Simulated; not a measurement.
# In: stress in a strained cell

In is deformed so: equal xx and yy strain of -2 %. What stress and forces result, by LAPW, PAW and all-electron datasets made for the crystal?

Computed with an electronic-structure code (DFT PBE, scalar-relativistic, unless a step's input says otherwise).

## Step 1: The system as given

The structure is trigonal, space group R-3m (No. 166). The conventional cell has a = 3.339 Å, b = 3.339 Å, c = 24.622 Å, α = 90.00°, β = 90.00°, γ = 120.00°. In (site symmetry -3m) has 12 In at 3.34 to 3.35 Å as nearest neighbours. In (site symmetry 3m) is surrounded by 12 In at 3.34 to 3.35 Å.

Structure file:

```
In
1.0
     1.66964    0.96397    8.20746
    -1.66964    0.96397    8.20746
     0.00000   -1.92793    8.20746
In
3
Direct
  0.00000 0.00000 0.00000
  0.77801 0.77801 0.77801
  0.22199 0.22199 0.22199
```

Atoms are numbered in the order of the input: In1, In2, In3.

## Step 2: After the deformation

Space group R-3m before, R-3m after.

## Step 3: All-electron LAPW

File input.yaml:

```yaml
crystal:
  lattice:
    - [1.6362440803, 0.9446859602, 8.20746325]
    - [-1.6362440803, 0.9446859602, 8.20746325]
    - [0.0, -1.8893719204, 8.20746325]
  atoms:
    - { symbol: In, position: [0.0, 0.0, 0.0] }
    - { symbol: In, position: [0.77801224, 0.77801224, 0.77801224] }
    - { symbol: In, position: [0.22198776, 0.22198776, 0.22198776] }
kpoints:
  mp_grid: { grid: [14, 14, 14] }
  band_path:
    path:
      - [0.0, 0.0, 0.0]
      - [0.5, 0.5, 0.5]
      - [0.8245011969, 0.1754988031, 0.5]
      - [0.5, -0.1754988031, 0.1754988031]
      - [0.5, 0.0, 0.0]
      - [0.0, 0.0, 0.0]
      - [0.3377494016, -0.3377494016, 0.0]
      - [0.6622505984, 0.0, 0.3377494016]
      - [0.5, 0.0, 0.5]
    npoints: 5
scf:
  occupations: { method: fermi_dirac, width: 0.05 }
hamiltonian:
  xc: pbe
  pseudopotentials: { kind: all_electron, lapw: { basis_error: 0.0005 } }
output:
  forces: true
  stress: true
  eigenvalues: true
```

Started as:

```sh
$ dft run input.yaml --threads 1 --pin off --max-ram 6144MiB --backend cpu --events-out ev --progress --plain --runs-dir out
```

Log, cut to the lines that bear on the results:

```text
LAPW: plane waves up to 7.066 Å⁻¹, error target 5.0e-4 eV per atom; small_component_spin mean_spin; In in spheres of 1.636 Å, 21 of its electrons in bands, Dirac shells []
[...]
Pseudopotentials: kind: all_electron
Pseudopotential: In, LAPW, valence charge 21, Koelling and Harmon's equation, gaussian nucleus
Functional definition: PBE
[...]
Crystal: 3 atoms, lattice volume = 76.119 Å³
Basis set: ecut = 190.24049453031898 eV, 463 PW (Γ), FFT grids on a1−a3, a2−a3, a3, exchange–correlation at level 2
Bands: 38, of which v1, the nominal top of the filled ones, is band 32 counted from 1 (31 counted from 0)
Symmetry: 12 space group operations
Space group: R-3m (ITA 166), of the structure as read, at distance tolerance 4.2e-5 Å
k-points: 288 of 2744
[...]
SCF iter   1: F=—  HF=-480137.931172 eV  |F-HF|=—  |Δ(HF+E_count)|=         —  Δρ=5.80e-3  dr2=1.78e-2  ethr=2.80e-5  ⟨swp⟩=3.4  Hψ=76811  notcnv=0
[...]
SCF iter   9: F=-480137.841112 eV  HF=-480137.841112 eV  |F-HF|=2.76e-8  |Δ(HF+E_count)|=   6.05e-8  Δρ=3.09e-6  dr2=3.11e-8  ethr=3.32e-10  ⟨swp⟩=2.0  Hψ=33348  notcnv=0
[...]
NSCF: frozen V_eff on 41 k-points
SCF converged after 9 iterations
Free energy (F): -480137.841112 eV
[...]
E sigma→0 (E₀):  -480137.835060 eV
Entropy (-TS):   -0.012102 eV (-4.034 meV/atom)
Fermi energy:    14.125955 eV
[...]
--- Forces (eV/Å), atoms counted from 1 ---
  atom   1  In    -0.00000000     0.00000000     0.00000000
  atom   2  In     0.00000000    -0.00000000    -0.02733195
  atom   3  In     0.00000000     0.00000000     0.02733195
[...]
--- Stress (GPa, compression-positive) ---
        3.570188       0.000000      -0.000000
        0.000000       3.570188      -0.000000
       -0.000000      -0.000000       3.729651
  P = ⅓ Tr σ = 3.6233 GPa (36.233 kbar)
--- Band table (eV; the first three rows and the last of 288) ---
[...]
```

Wall time 2.7 min (1 thread of Intel Xeon Platinum 8375C at 2.90GHz (Ice Lake), shared host); peak memory 1.2 GiB.

Result: pressure 3.62 GPa; no gap; largest force 0.027 eV/Å.

## Step 4: PAW with frozen cores

File input.yaml:

```yaml
crystal:
  lattice:
    - [1.6362440803, 0.9446859602, 8.20746325]
    - [-1.6362440803, 0.9446859602, 8.20746325]
    - [0.0, -1.8893719204, 8.20746325]
  atoms:
    - { symbol: In, position: [0.0, 0.0, 0.0] }
    - { symbol: In, position: [0.77801224, 0.77801224, 0.77801224] }
    - { symbol: In, position: [0.22198776, 0.22198776, 0.22198776] }
kpoints:
  mp_grid: { grid: [14, 14, 14] }
scf:
  occupations: { method: fermi_dirac, width: 0.05 }
hamiltonian:
  xc: pbe
  pseudopotentials: { kind: paw }
output:
  forces: true
  stress: true
  eigenvalues: true
  efg: { contact_densities: true }
```

Started as:

```sh
$ dft run input.yaml --threads 1 --pin off --max-ram 6144MiB --backend cpu --events-out ev --progress --plain --runs-dir out
```

Log, cut to the lines that bear on the results:

```text
[...]
In: output.efg is read without spin–orbit coupling, which moves field gradients at and beside such atoms by some per cent and up to a factor of two; PAW files take it under magnetization.noncollinear and magnetization.spin_orbit
[...]
Pseudopotentials: kind: paw
Pseudopotential: In, paw, valence charge 13, recommended cutoff 420 eV (normal)
[... 1 set-up line as earlier in the session ...]
[...]
Crystal: 3 atoms, lattice volume = 76.119 Å³
Basis set: ecut = 420 eV, 1527 PW (Γ), FFT grids on a1−a3, a2−a3, a3, exchange–correlation on 48×48×120 points (8 copies of the dense FFT grid, shifted against one another)
Bands: 24, of which v1, the nominal top of the filled ones, is band 20 counted from 1 (19 counted from 0)
[... 2 set-up lines as earlier in the session ...]
k-points: 288 of 2744
[...]
  atom   2  In    -0.00000000    -0.00000000    -0.02747715
  atom   3  In    -0.00000000     0.00000000     0.02747715
[...]
--- Stress (GPa, compression-positive) ---
        3.569798       0.000000      -0.000000
        0.000000       3.569798      -0.000000
        0.000000      -0.000000       3.729538
  P = ⅓ Tr σ = 3.6230 GPa (36.230 kbar)
--- PAW observables at the nuclei: V_zz in 10²¹ V/m², potentials from the cell's mean, atoms counted from 1 ---
  atom   1  In V_zz =    +0.607615   η = 0.0000   by run symmetry: allowed
            electrostatic potential = -7940.919980 V   contact ρ = 1133079.971284 e/Å³
  atom   2  In V_zz =    -0.048629   η = 0.0000   by run symmetry: allowed
            electrostatic potential = -7940.924262 V   contact ρ = 1133078.530994 e/Å³
  atom   3  In V_zz =    -0.048629   η = 0.0000   by run symmetry: allowed
            electrostatic potential = -7940.924262 V   contact ρ = 1133078.530994 e/Å³
--- Band table (eV; the first three rows and the last of 288) ---
[... band rows left out ...]
[...]
```

Run time: 20 s. Hardware: 1 thread of Intel Xeon Platinum 8375C at 2.90GHz (Ice Lake), shared host; peak memory 0.7 GiB.

Result: pressure 3.62 GPa; no gap; largest force 0.027 eV/Å; Vzz In1 0.61 (η = 0.00), In2 -0.05 (η = 0.00) (10²¹ V/m²).

## Step 5: Datasets made for this crystal

input.yaml, as its differences from that of step 4:

```diff
@@ -15,3 +15,3 @@
   xc: pbe
-  pseudopotentials: { kind: paw }
+  pseudopotentials: { kind: all_electron, datasets: crystal }
 output:
```

Started as:

```sh
$ dft run input.yaml --threads 1 --pin off --max-ram 6144MiB --backend cpu --events-out ev --progress --plain --runs-dir out
```

Log, cut to the lines that bear on the results:

```text
[...]
band count auto-derived: 25 (N_el = 39.0; filled up to band 20; 24 by the electrons, moments and atoms)
In: output.efg is read without spin–orbit coupling, which moves field gradients at and beside such atoms by some per cent and up to a factor of two; PAW files take it under magnetization.noncollinear and magnetization.spin_orbit
[...]
[... 1 set-up line as earlier in the session ...]
Pseudopotential: In, paw, valence charge 13, recommended cutoff 260 eV (normal), Koelling and Harmon's equation, gaussian nucleus
[... 1 set-up line as earlier in the session ...]
[...]
Crystal: 3 atoms, lattice volume = 76.119 Å³
Basis set: ecut = 260 eV, 741 PW (Γ), FFT grids on a1−a3, a2−a3, a3, exchange–correlation on 36×36×90 points (8 copies of the dense FFT grid, shifted against one another)
Bands: 25, of which v1, the nominal top of the filled ones, is band 20 counted from 1 (19 counted from 0)
[...]
  atom   2  In     0.00000000    -0.00000000    -0.02744523
  atom   3  In     0.00000000     0.00000000     0.02744523
[...]
--- Stress (GPa, compression-positive) ---
        3.569230       0.000000       0.000000
        0.000000       3.569230      -0.000000
        0.000000      -0.000000       3.728658
  P = ⅓ Tr σ = 3.6224 GPa (36.224 kbar)
--- PAW observables at the nuclei: V_zz in 10²¹ V/m², potentials from the cell's mean, atoms counted from 1 ---
  atom   1  In V_zz =    +0.613529   η = 0.0000   by run symmetry: allowed
            electrostatic potential = -7940.866364 V   contact ρ = 1133021.040269 e/Å³
  atom   2  In V_zz =    -0.047786   η = 0.0000   by run symmetry: allowed
            electrostatic potential = -7940.870832 V   contact ρ = 1133019.598185 e/Å³
  atom   3  In V_zz =    -0.047786   η = 0.0000   by run symmetry: allowed
            electrostatic potential = -7940.870832 V   contact ρ = 1133019.598185 e/Å³
--- Band table (eV; the first three rows and the last of 288) ---
[... band rows left out ...]
[...]
```

Wall time 68 s (1 thread of Intel Xeon Platinum 8375C at 2.90GHz (Ice Lake), shared host); peak memory 1.3 GiB.

Read from it: pressure 3.62 GPa; no gap; largest force 0.027 eV/Å; Vzz In1 0.61 (η = 0.00), In2 -0.05 (η = 0.00) (10²¹ V/m²).

## Step 6: Side by side

Stress (GPa, compression positive):

| method | xx | yy | zz | yz | xz | xy |
| --- | --- | --- | --- | --- | --- | --- |
| LAPW | 3.57 | 3.57 | 3.73 | 0.00 | 0.00 | 0.00 |
| PAW | 3.57 | 3.57 | 3.73 | 0.00 | 0.00 | 0.00 |
| crystal datasets | 3.57 | 3.57 | 3.73 | 0.00 | 0.00 | 0.00 |

Forces (eV/Å):

```csv
atom,LAPW x,LAPW y,LAPW z,PAW x,PAW y,PAW z,crystal datasets x,crystal datasets y,crystal datasets z
In1,0.000,0.000,0.000,0.000,0.000,0.000,0.000,0.000,0.000
In2,0.000,0.000,-0.027,0.000,0.000,-0.027,0.000,0.000,-0.027
In3,0.000,0.000,0.027,0.000,0.000,0.027,0.000,0.000,0.027
```

| method | pressure (GPa) | largest force (eV/Å) | Vzz In1 (10²¹ V/m²) | Vzz In2 (10²¹ V/m²) | SCF cycles, all passes |
| --- | --- | --- | --- | --- | --- |
| LAPW | 3.62 | 0.027 | – | – | 9 |
| PAW | 3.62 | 0.027 | 0.61 | -0.05 | 6 |
| crystal datasets | 3.62 | 0.027 | 0.61 | -0.05 | 9 |

## Step 7: What came out

| quantity | value |
| --- | --- |
| pressure | LAPW 3.62, PAW 3.62, crystal datasets 3.62 GPa |
| largest shear or deviatoric stress (LAPW) | 0.11 GPa |

In words: The largest part of the stress beyond the pressure is 0.11 GPa in size, in the zz component; the atoms are carried along and not relaxed. No run of the undeformed cell stands beside it, so the pressure holds what the given cell had before the change. PAW: stress within 0.01 GPa of LAPW, forces within 1 meV/Å. Crystal datasets: stress within 0.01 GPa of LAPW, forces within 1 meV/Å.
